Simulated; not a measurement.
# AlN: a line through an energy map

Aim: follow the energy of AlN (P6_3/mmc, No. 194; 8 atoms in the cell) along one coordinate, amplitude of mode 4 (170 cm⁻¹), with the other held at amplitude of mode 5 (275 cm⁻¹) = −0.040 Å.

Method: DFT LDA, scalar-relativistic, plane waves, PAW.

9 further runs of the same task are left out: 9 set aside as unsound or not needed. Runs told in other sessions of the task aren't counted.

## (1) Starting point

It takes space group P6_3/mmc (No. 194, hexagonal). Conventional cell: a = 3.276 Å, b = 3.276 Å, c = 4.101 Å, α = 90.00°, β = 90.00°, γ = 120.00°. Al (site symmetry -6m2) has 5 N at 1.89 to 2.05 Å in its first shell of neighbours. N (site symmetry -6m2) is surrounded by 5 Al at 1.89 to 2.05 Å.

As a file:

```cif
data_structure
_symmetry_space_group_name_H-M 'P6_3/mmc'
_symmetry_Int_Tables_number 194
_cell_length_a 3.2759
_cell_length_b 3.2759
_cell_length_c 4.1007
_cell_angle_alpha 90.000
_cell_angle_beta 90.000
_cell_angle_gamma 120.000
_cell_volume 38.11
loop_
_atom_site_label
_atom_site_type_symbol
_atom_site_symmetry_multiplicity
_atom_site_Wyckoff_symbol
_atom_site_fract_x
_atom_site_fract_y
_atom_site_fract_z
_atom_site_occupancy
Al1 Al 2 d 0.33333 0.66667 0.75000 1
N1 N 2 c 0.33333 0.66667 0.25000 1
```

It goes back to an entry of the Materials Project, which need not be the stable form.

This cell was relaxed beforehand with the same method: volume 9.53 Å³/atom, gap on the mesh 3.62 eV.

## (2) Plan of the line

The energy is mapped over two normal modes frozen in (zone-centre modes of the cell shown, which folds in the wave vector (0, 1/2, 0) of the primitive cell).

First coordinate, amplitude of mode 4 (170 cm⁻¹), largest displacement: 11 values from −0.187 Å. Second coordinate, amplitude of mode 5 (275 cm⁻¹), largest displacement: 11 values from −0.199 Å.

Nothing else is relaxed (the cell and all other modes fixed). Energies count from the relaxed high-symmetry cell. Points are written as (first, second).

The modes come from a phonon run on the reference cell, made beforehand.

The patterns, per unit of each coordinate (Å):

```csv
atom,x1,y1,z1,x2,y2,z2
Al1,1.000,0.000,0.000,0.000,0.000,1.000
Al2,-1.000,0.000,0.000,0.000,0.000,-1.000
Al3,1.000,0.000,0.000,0.000,0.000,1.000
Al4,-1.000,0.000,0.000,0.000,0.000,-1.000
N5,0.973,0.000,0.000,0.000,0.000,0.078
N6,-0.973,0.000,0.000,0.000,0.000,-0.078
N7,0.973,0.000,0.000,0.000,0.000,0.078
N8,-0.973,0.000,0.000,0.000,0.000,-0.078
```

## (3) The run at (−0.187 Å, −0.040 Å)

Input file input.yaml:

```yaml
crystal:
  lattice:
    - [-3.2758593877, 0.0, 0.0]
    - [0.0, 0.0, -4.1006874301]
    - [0.0, -5.6739548979, 0.0]
  atoms:
    - { symbol: Al, position: [0.5570842572, 0.2597056898, 0.1666666667] }
    - { symbol: Al, position: [0.9429157428, 0.2402943102, 0.6666666667] }
    - { symbol: Al, position: [1.0570842572, 0.7597056898, 0.3333333333] }
    - { symbol: Al, position: [0.4429157428, 0.7402943102, 0.8333333333] }
    - { symbol: "N", position: [0.555546646, 0.7507583669, 0.1666666667] }
    - { symbol: "N", position: [0.944453354, 0.7492416331, 0.6666666667] }
    - { symbol: "N", position: [1.055546646, 0.2507583669, 0.3333333333] }
    - { symbol: "N", position: [0.444453354, 0.2492416331, 0.8333333333] }
basis:
  ecutwfc: 520.0
kpoints:
  mp_grid: { grid: [8, 6, 4] }
hamiltonian:
  xc: lda
  pseudopotentials: { kind: paw, paw: { folder: soft_1 } }
scf:
  occupations: { method: gaussian, width: 0.05 }
output:
  forces: true
  stress: true
  eigenvalues: true
  write_density: true
  write_potential: true
  elf: true
  volumetric_format: npy
```

The run is started by

```
$ dft run input.yaml --threads 2 --pin off --max-ram 4096MiB --backend cpu --events-out ev --progress --plain --runs-dir out
```

The program printed (excerpt; [...] marks lines left out):

```text
Warning: <dir> the record states the generating functional pbe (its physics header spells it `PBE`), which answers neither for hamiltonian.xc's functional nor for the lda family's — results may be inconsistent (PPs are generated against a specific XC)
[...]
Warning: RAYON_NUM_THREADS=2 ignored (pool sized by the plan → 2); use --threads N
[...]
Pseudopotentials: kind: paw
Pseudopotential: Al, paw, valence charge 3, recommended cutoff 420 eV (normal), <dir>
Pseudopotential: N, paw, valence charge 5, recommended cutoff 420 eV (normal), <dir>
Functional definition: SPW92
[...]
Crystal: 8 atoms, lattice volume = 76.220 Å³
Basis set: ecut = 520 eV, 2055 PW (Γ)
Bands: 24, of which v1, the nominal top of the filled ones, is band 16 counted from 1 (15 counted from 0)
Symmetry: 4 space group operations
Space group: P21/c (ITA 14), of the structure as read, at distance tolerance 4.2e-5 Å
k-points: 78 of 192
[...]
SCF iter   1: F=—  HF=-3564.184079 eV  |F-HF|=—  |Δ(HF+E_count)|=         —  Δρ=1.36e-1  dr2=1.71e1  ethr=3.10e-3  ⟨swp⟩=7.2  Hψ=9963  notcnv=0  defer=2
[...]
SCF iter   7: F=-3558.384903 eV  HF=-3558.384903 eV  |F-HF|=9.09e-10  |Δ(HF+E_count)|=   1.93e-8  Δρ=1.51e-6  dr2=1.31e-9  ethr=1.63e-10  ⟨swp⟩=5.0  Hψ=9815  notcnv=0
[...]
SCF converged after 7 iterations
Free energy (F): -3558.384903 eV
[...]
E sigma→0 (E₀):  -3558.384903 eV
Fermi energy:    10.888647 eV
[...]
--- Forces (eV/Å), atoms counted from 1 ---
  atom   1  Al     0.55254035     0.28220740     0.29134759
  atom   2  Al    -0.55254035     0.28220740    -0.29134759
  atom   3  Al     0.55254035    -0.28220740     0.29134759
  atom   4  Al    -0.55254035    -0.28220740    -0.29134759
  atom   5  N      0.30763260     0.37819600     0.00761585
  atom   6  N     -0.30763260     0.37819600    -0.00761585
  atom   7  N      0.30763260    -0.37819600     0.00761585
  atom   8  N     -0.30763260    -0.37819600    -0.00761585
[...]
--- Stress (GPa, compression-positive) ---
       -2.557338       0.000000      -0.421492
        0.000000      -1.003061       0.000000
       -0.421492       0.000000      -1.924025
  P = ⅓ Tr σ = -1.8281 GPa (-18.281 kbar)
--- Band table (eV; the first three rows and the last of 78) ---
  k-point 0: bands = ["-7.6864", "-5.7095", "-4.3874", "-3.7193", "2.1477", "2.6154", "4.3018", "4.6576", "4.9766", "5.6780", "5.9420", "6.3238", "7.6052", "7.7517", "7.8725", "9.1366", "12.6407", "13.2018", "13.4870", "16.1533", "16.3801", "17.1810", "17.5300", "18.3669"]
[...]
```

Wall time 16 s (2 threads of Arm Neoverse N1, shared host); peak memory 0.42 GiB.

Density in a lattice plane of the grid's cell (edges 3.28 and 5.67 Å, at 0.240 of the third edge), which holds Al and N.

Ten even steps from '0' (0.05 e/Å³) to '9' (3.50 e/Å³):
```
00001343210000
00013688521000
00125999731000
00125999731000
00123566421000
00011222210000
00000000000000
00000000000000
00000000000000
11100000000001
33210000000012
78631000000125
99952100000137
99852100000137
66532100000124
22211000000012
00000000000000
00000000000000
00000000000000
00000111100000
```
Columns run along the first of these edges and rows up along the second, over one cell in 14 and 20 even steps from the bottom left corner. Atoms in the plane (fractional): Al at (0.56, 0.17), Al at (0.94, 0.67), N at (0.06, 0.33), N at (0.44, 0.83).

ELF in the same plane.

Ten even steps from '0' (0.01) to '9' (0.87):
```
12578999997421
14789867898631
26898412799741
16999624899730
04899878999610
00589999997200
00146677774001
00112233431000
66531101111234
99864210013589
99987521124799
76798741136898
21489862147897
32599962138998
87899840016999
99998510002799
77654100100477
33221100000134
11113565532111
00247899986310
```
Columns run along the first of these edges and rows up along the second, over one cell in 14 and 20 even steps from the bottom left corner. Atoms in the plane (fractional): Al at (0.56, 0.17), Al at (0.94, 0.67), N at (0.06, 0.33), N at (0.44, 0.83).

Both are smooth fields of the valence electrons: close to the nuclei they are not physical.

Maxima of ELF outside the ion cores: 0.88 on the N–Al line, 0.8 Å from N; 0.85 in the shell around N, 0.7 Å from N.

Energy on the map's scale: 0.33 eV.

## (4) Grid point (−0.112 Å, −0.040 Å)

Input file input.yaml:

```yaml
crystal:
  lattice:
    - [-3.2758593877, 0.0, 0.0]
    - [0.0, 0.0, -4.1006874301]
    - [0.0, -5.6739548979, 0.0]
  atoms:
    - { symbol: Al, position: [0.5342505543, 0.2597056898, 0.1666666667] }
    - { symbol: Al, position: [0.9657494457, 0.2402943102, 0.6666666667] }
    - { symbol: Al, position: [1.0342505543, 0.7597056898, 0.3333333333] }
    - { symbol: Al, position: [0.4657494457, 0.7402943102, 0.8333333333] }
    - { symbol: "N", position: [0.5333279876, 0.7507583669, 0.1666666667] }
    - { symbol: "N", position: [0.9666720124, 0.7492416331, 0.6666666667] }
    - { symbol: "N", position: [1.0333279876, 0.2507583669, 0.3333333333] }
    - { symbol: "N", position: [0.4666720124, 0.2492416331, 0.8333333333] }
basis:
  ecutwfc: 520.0
kpoints:
  mp_grid: { grid: [8, 6, 4] }
hamiltonian:
  xc: lda
  pseudopotentials: { kind: paw, paw: { folder: soft_1 } }
scf:
  occupations: { method: gaussian, width: 0.05 }
output:
  forces: true
  stress: true
  eigenvalues: true
```

The run is started by

```
$ dft run input.yaml --threads 2 --pin off --max-ram 4096MiB --backend cpu --events-out ev --progress --plain --runs-dir out
```

The program printed (excerpt; [...] marks lines left out):

```text
Warning: <dir> the record states the generating functional pbe (its physics header spells it `PBE`), which answers neither for hamiltonian.xc's functional nor for the lda family's — results may be inconsistent (PPs are generated against a specific XC)
[...]
Warning: RAYON_NUM_THREADS=2 ignored (pool sized by the plan → 2); use --threads N
[...]
[... 4 set-up lines as earlier in the session ...]
[...]
Crystal: 8 atoms, lattice volume = 76.220 Å³
Basis set: ecut = 520 eV, 2055 PW (Γ)
Bands: 24, of which v1, the nominal top of the filled ones, is band 16 counted from 1 (15 counted from 0)
[... 2 set-up lines as earlier in the session ...]
k-points: 78 of 192
[...]
SCF iter   1: F=—  HF=-3564.477558 eV  |F-HF|=—  |Δ(HF+E_count)|=         —  Δρ=1.37e-1  dr2=1.73e1  ethr=3.10e-3  ⟨swp⟩=7.2  Hψ=9917  notcnv=0  defer=2
[...]
SCF iter   7: F=-3558.585676 eV  HF=-3558.585676 eV  |F-HF|=1.90e-9  |Δ(HF+E_count)|=   1.70e-8  Δρ=1.84e-6  dr2=2.54e-9  ethr=1.53e-10  ⟨swp⟩=2.0  Hψ=5986  notcnv=0
[...]
SCF converged after 7 iterations
Free energy (F): -3558.585676 eV
[...]
E sigma→0 (E₀):  -3558.585676 eV
Fermi energy:    10.955453 eV
[...]
--- Forces (eV/Å), atoms counted from 1 ---
  atom   1  Al     0.32596775     0.09832490     0.29852362
  atom   2  Al    -0.32596775     0.09832490    -0.29852362
  atom   3  Al     0.32596775    -0.09832490     0.29852362
  atom   4  Al    -0.32596775    -0.09832490    -0.29852362
  atom   5  N      0.17281847     0.14863530     0.00896372
  atom   6  N     -0.17281847     0.14863530    -0.00896372
  atom   7  N      0.17281847    -0.14863530     0.00896372
  atom   8  N     -0.17281847    -0.14863530    -0.00896372
[...]
--- Stress (GPa, compression-positive) ---
       -0.960847       0.000000      -0.263246
        0.000000      -0.510654       0.000000
       -0.263246       0.000000      -0.324277
  P = ⅓ Tr σ = -0.5986 GPa (-5.986 kbar)
--- Band table (eV; the first three rows and the last of 78) ---
[... band rows left out ...]
[...]
```

Wall time 12 s (2 threads of Arm Neoverse N1, shared host); peak memory 0.41 GiB.

That is 0.13 eV from the zero.

## (5) Grid point (−0.075 Å, −0.040 Å)

Input file input.yaml:

```yaml
crystal:
  lattice:
    - [-3.2758593877, 0.0, 0.0]
    - [0.0, 0.0, -4.1006874301]
    - [0.0, -5.6739548979, 0.0]
  atoms:
    - { symbol: Al, position: [0.5228337029, 0.2597056898, 0.1666666667] }
    - { symbol: Al, position: [0.9771662971, 0.2402943102, 0.6666666667] }
    - { symbol: Al, position: [1.0228337029, 0.7597056898, 0.3333333333] }
    - { symbol: Al, position: [0.4771662971, 0.7402943102, 0.8333333333] }
    - { symbol: "N", position: [0.5222186584, 0.7507583669, 0.1666666667] }
    - { symbol: "N", position: [0.9777813416, 0.7492416331, 0.6666666667] }
    - { symbol: "N", position: [1.0222186584, 0.2507583669, 0.3333333333] }
    - { symbol: "N", position: [0.4777813416, 0.2492416331, 0.8333333333] }
basis:
  ecutwfc: 520.0
kpoints:
  mp_grid: { grid: [8, 6, 4] }
hamiltonian:
  xc: lda
  pseudopotentials: { kind: paw, paw: { folder: soft_1 } }
scf:
  occupations: { method: gaussian, width: 0.05 }
output:
  forces: true
  stress: true
  eigenvalues: true
```

The run is started by

```
$ dft run input.yaml --threads 2 --pin off --max-ram 4096MiB --backend cpu --events-out ev --progress --plain --runs-dir out
```

The program printed (excerpt; [...] marks lines left out):

```text
Warning: <dir> the record states the generating functional pbe (its physics header spells it `PBE`), which answers neither for hamiltonian.xc's functional nor for the lda family's — results may be inconsistent (PPs are generated against a specific XC)
[...]
Warning: RAYON_NUM_THREADS=2 ignored (pool sized by the plan → 2); use --threads N
[...]
[... 4 set-up lines as earlier in the session ...]
[...]
Crystal: 8 atoms, lattice volume = 76.220 Å³
Basis set: ecut = 520 eV, 2055 PW (Γ)
Bands: 24, of which v1, the nominal top of the filled ones, is band 16 counted from 1 (15 counted from 0)
[... 2 set-up lines as earlier in the session ...]
k-points: 78 of 192
[...]
SCF iter   1: F=—  HF=-3564.569662 eV  |F-HF|=—  |Δ(HF+E_count)|=         —  Δρ=1.37e-1  dr2=1.74e1  ethr=3.10e-3  ⟨swp⟩=7.2  Hψ=9873  notcnv=0  defer=1
[...]
SCF iter   7: F=-3558.646853 eV  HF=-3558.646853 eV  |F-HF|=2.08e-9  |Δ(HF+E_count)|=   1.62e-8  Δρ=1.88e-6  dr2=2.75e-9  ethr=1.47e-10  ⟨swp⟩=2.0  Hψ=5994  notcnv=0
[...]
SCF converged after 7 iterations
Free energy (F): -3558.646853 eV
[...]
E sigma→0 (E₀):  -3558.646853 eV
Fermi energy:    10.977468 eV
[...]
--- Forces (eV/Å), atoms counted from 1 ---
  atom   1  Al     0.21559111     0.03385424     0.30077027
  atom   2  Al    -0.21559111     0.03385424    -0.30077027
  atom   3  Al     0.21559111    -0.03385424     0.30077027
  atom   4  Al    -0.21559111    -0.03385424    -0.30077027
  atom   5  N      0.11221245     0.06953157     0.00930079
  atom   6  N     -0.11221245     0.06953157    -0.00930079
  atom   7  N      0.11221245    -0.06953157     0.00930079
  atom   8  N     -0.11221245    -0.06953157    -0.00930079
[...]
--- Stress (GPa, compression-positive) ---
       -0.486171       0.000000      -0.177560
        0.000000      -0.263511       0.000000
       -0.177560       0.000000       0.183603
  P = ⅓ Tr σ = -0.1887 GPa (-1.887 kbar)
--- Band table (eV; the first three rows and the last of 78) ---
[... band rows left out ...]
[...]
```

Wall time 12 s (2 threads of Arm Neoverse N1, shared host); peak memory 0.41 GiB.

That is 0.07 eV from the zero.

## (6) Grid point (−0.037 Å, −0.040 Å)

Input file input.yaml:

```yaml
crystal:
  lattice:
    - [-3.2758593877, 0.0, 0.0]
    - [0.0, 0.0, -4.1006874301]
    - [0.0, -5.6739548979, 0.0]
  atoms:
    - { symbol: Al, position: [0.5114168514, 0.2597056898, 0.1666666667] }
    - { symbol: Al, position: [0.9885831486, 0.2402943102, 0.6666666667] }
    - { symbol: Al, position: [1.0114168514, 0.7597056898, 0.3333333333] }
    - { symbol: Al, position: [0.4885831486, 0.7402943102, 0.8333333333] }
    - { symbol: "N", position: [0.5111093292, 0.7507583669, 0.1666666667] }
    - { symbol: "N", position: [0.9888906708, 0.7492416331, 0.6666666667] }
    - { symbol: "N", position: [1.0111093292, 0.2507583669, 0.3333333333] }
    - { symbol: "N", position: [0.4888906708, 0.2492416331, 0.8333333333] }
basis:
  ecutwfc: 520.0
kpoints:
  mp_grid: { grid: [8, 6, 4] }
hamiltonian:
  xc: lda
  pseudopotentials: { kind: paw, paw: { folder: soft_1 } }
scf:
  occupations: { method: gaussian, width: 0.05 }
output:
  forces: true
  stress: true
  eigenvalues: true
```

The run is started by

```
$ dft run input.yaml --threads 2 --pin off --max-ram 4096MiB --backend cpu --events-out ev --progress --plain --runs-dir out
```

The program printed (excerpt; [...] marks lines left out):

```text
Warning: <dir> the record states the generating functional pbe (its physics header spells it `PBE`), which answers neither for hamiltonian.xc's functional nor for the lda family's — results may be inconsistent (PPs are generated against a specific XC)
[...]
Warning: RAYON_NUM_THREADS=2 ignored (pool sized by the plan → 2); use --threads N
[...]
[... 4 set-up lines as earlier in the session ...]
[...]
Crystal: 8 atoms, lattice volume = 76.220 Å³
Basis set: ecut = 520 eV, 2055 PW (Γ)
Bands: 24, of which v1, the nominal top of the filled ones, is band 16 counted from 1 (15 counted from 0)
[... 2 set-up lines as earlier in the session ...]
k-points: 78 of 192
[...]
SCF iter   1: F=—  HF=-3564.624932 eV  |F-HF|=—  |Δ(HF+E_count)|=         —  Δρ=1.38e-1  dr2=1.74e1  ethr=3.10e-3  ⟨swp⟩=7.2  Hψ=9880  notcnv=0  defer=2
[...]
SCF iter   7: F=-3558.683125 eV  HF=-3558.683125 eV  |F-HF|=3.37e-9  |Δ(HF+E_count)|=   1.61e-8  Δρ=2.28e-6  dr2=4.36e-9  ethr=1.64e-10  ⟨swp⟩=2.0  Hψ=6018  notcnv=0
[...]
SCF converged after 7 iterations
Free energy (F): -3558.683125 eV
[...]
E sigma→0 (E₀):  -3558.683125 eV
Fermi energy:    10.990939 eV
[...]
--- Forces (eV/Å), atoms counted from 1 ---
  atom   1  Al     0.10720973    -0.00655813     0.30212095
  atom   2  Al    -0.10720973    -0.00655813    -0.30212095
  atom   3  Al     0.10720973     0.00655813     0.30212095
  atom   4  Al    -0.10720973     0.00655813    -0.30212095
  atom   5  N      0.05513810     0.02026260     0.00947034
  atom   6  N     -0.05513810     0.02026260    -0.00947034
  atom   7  N      0.05513810    -0.02026260     0.00947034
  atom   8  N     -0.05513810    -0.02026260    -0.00947034
[...]
--- Stress (GPa, compression-positive) ---
       -0.207953       0.000000      -0.089388
        0.000000      -0.091893       0.000000
       -0.089388       0.000000       0.490135
  P = ⅓ Tr σ = 0.0634 GPa (0.634 kbar)
--- Band table (eV; the first three rows and the last of 78) ---
[... band rows left out ...]
[...]
```

It took 12 s on 2 threads of Arm Neoverse N1, shared host; peak memory 0.41 GiB.

On the map this point reads 0.036 eV.

## (7) Grid point (0.000 Å, −0.040 Å)

Input file input.yaml:

```yaml
crystal:
  lattice:
    - [-3.2758593877, 0.0, 0.0]
    - [0.0, 0.0, -4.1006874301]
    - [0.0, -5.6739548979, 0.0]
  atoms:
    - { symbol: Al, position: [0.5, 0.2597056898, 0.1666666667] }
    - { symbol: Al, position: [1.0, 0.2402943102, 0.6666666667] }
    - { symbol: Al, position: [1.0, 0.7597056898, 0.3333333333] }
    - { symbol: Al, position: [0.5, 0.7402943102, 0.8333333333] }
    - { symbol: "N", position: [0.5, 0.7507583669, 0.1666666667] }
    - { symbol: "N", position: [1.0, 0.7492416331, 0.6666666667] }
    - { symbol: "N", position: [1.0, 0.2507583669, 0.3333333333] }
    - { symbol: "N", position: [0.5, 0.2492416331, 0.8333333333] }
basis:
  ecutwfc: 520.0
kpoints:
  mp_grid: { grid: [8, 6, 4] }
hamiltonian:
  xc: lda
  pseudopotentials: { kind: paw, paw: { folder: soft_1 } }
scf:
  occupations: { method: gaussian, width: 0.05 }
output:
  forces: true
  stress: true
  eigenvalues: true
```

The run is started by

```
$ dft run input.yaml --threads 2 --pin off --max-ram 4096MiB --backend cpu --events-out ev --progress --plain --runs-dir out
```

The program printed (excerpt; [...] marks lines left out):

```text
Warning: <dir> the record states the generating functional pbe (its physics header spells it `PBE`), which answers neither for hamiltonian.xc's functional nor for the lda family's — results may be inconsistent (PPs are generated against a specific XC)
[...]
Warning: RAYON_NUM_THREADS=2 ignored (pool sized by the plan → 2); use --threads N
[...]
[... 4 set-up lines as earlier in the session ...]
[...]
Crystal: 8 atoms, lattice volume = 76.220 Å³
Basis set: ecut = 520 eV, 2055 PW (Γ)
Bands: 24, of which v1, the nominal top of the filled ones, is band 16 counted from 1 (15 counted from 0)
Symmetry: 8 space group operations
Space group: Pnnm (ITA 58), of the structure as read, at distance tolerance 4.2e-5 Å
k-points: 60 of 192
[...]
SCF iter   1: F=—  HF=-3564.643302 eV  |F-HF|=—  |Δ(HF+E_count)|=         —  Δρ=1.38e-1  dr2=1.74e1  ethr=3.10e-3  ⟨swp⟩=7.2  Hψ=7498  notcnv=0  defer=1
[...]
SCF iter   7: F=-3558.695138 eV  HF=-3558.695138 eV  |F-HF|=3.35e-9  |Δ(HF+E_count)|=   1.77e-8  Δρ=2.27e-6  dr2=4.34e-9  ethr=1.67e-10  ⟨swp⟩=2.0  Hψ=4589  notcnv=0
[...]
SCF converged after 7 iterations
Free energy (F): -3558.695138 eV
[...]
E sigma→0 (E₀):  -3558.695138 eV
Fermi energy:    10.995473 eV
[...]
--- Forces (eV/Å), atoms counted from 1 ---
  atom   1  Al     0.00000000    -0.02033076     0.30256970
  atom   2  Al     0.00000000    -0.02033076    -0.30256970
  atom   3  Al     0.00000000     0.02033076     0.30256970
  atom   4  Al     0.00000000     0.02033076    -0.30256970
  atom   5  N      0.00000000     0.00351856     0.00952613
  atom   6  N      0.00000000     0.00351856    -0.00952613
  atom   7  N      0.00000000    -0.00351856     0.00952613
  atom   8  N      0.00000000    -0.00351856    -0.00952613
[...]
--- Stress (GPa, compression-positive) ---
       -0.116420       0.000000       0.000000
        0.000000      -0.030615       0.000000
        0.000000       0.000000       0.592613
  P = ⅓ Tr σ = 0.1485 GPa (1.485 kbar)
--- Band table (eV; the first three rows and the last of 60) ---
[... band rows left out ...]
[...]
```

It took 9.1 s on 2 threads of Arm Neoverse N1, shared host; peak memory 0.39 GiB.

That is 0.024 eV from the zero.

## (8) Results

| amplitude of mode 4 (170 cm⁻¹), largest displacement (Å) | step | energy (eV) | slope (eV per Å) | pressure (GPa) | band gap on the k-mesh (eV) | largest force on an atom (eV/Å) |
| --- | --- | --- | --- | --- | --- | --- |
| −0.187 | 3 | 0.33 | −3.4 | −1.83 | 3.504 | 0.69 |
| −0.150 | – | 0.22 | −2.7 | −1.15 | 3.543 | 0.56 |
| −0.112 | 4 | 0.13 | −2.0 | −0.60 | 3.575 | 0.45 |
| −0.075 | 5 | 0.07 | −1.3 | −0.19 | 3.599 | 0.37 |
| −0.037 | 6 | 0.036 | −0.6 | 0.06 | 3.614 | 0.32 |
| 0.000 | 7 | 0.024 | 0.0 | 0.15 | 3.619 | 0.30 |
| 0.037 | – | 0.036 | 0.6 | 0.06 | 3.614 | 0.32 |
| 0.075 | – | 0.07 | 1.3 | −0.19 | 3.599 | 0.37 |
| 0.112 | – | 0.13 | 2.0 | −0.60 | 3.575 | 0.45 |
| 0.150 | – | 0.22 | 2.7 | −1.15 | 3.543 | 0.56 |
| 0.187 | – | 0.33 | 3.4 | −1.83 | 3.504 | 0.69 |

Energies count from the relaxed high-symmetry cell. Rows without a step come from runs not printed here or follow by symmetry. Slopes come from the forces (and the stress, where the cell changes), not from differences of energies.

In words: Of the points computed the energy is lowest at 0.000 Å, 0.024 eV from the zero. A fit to energies and slopes at the lowest point and its two neighbours puts the minimum at 0.0000 Å, with a curvature of about 17 eV per Å². The highest point computed, at −0.187 Å, lies 0.31 eV above the lowest. This is one cut through a surface in two coordinates; the map's lowest point lies off it. A rigid map gives upper bounds: relaxing the other coordinates can only lower a point.

These are semilocal Kohn-Sham gaps, which aren't the measured quantity. Such gaps usually fall short of the measured ones.
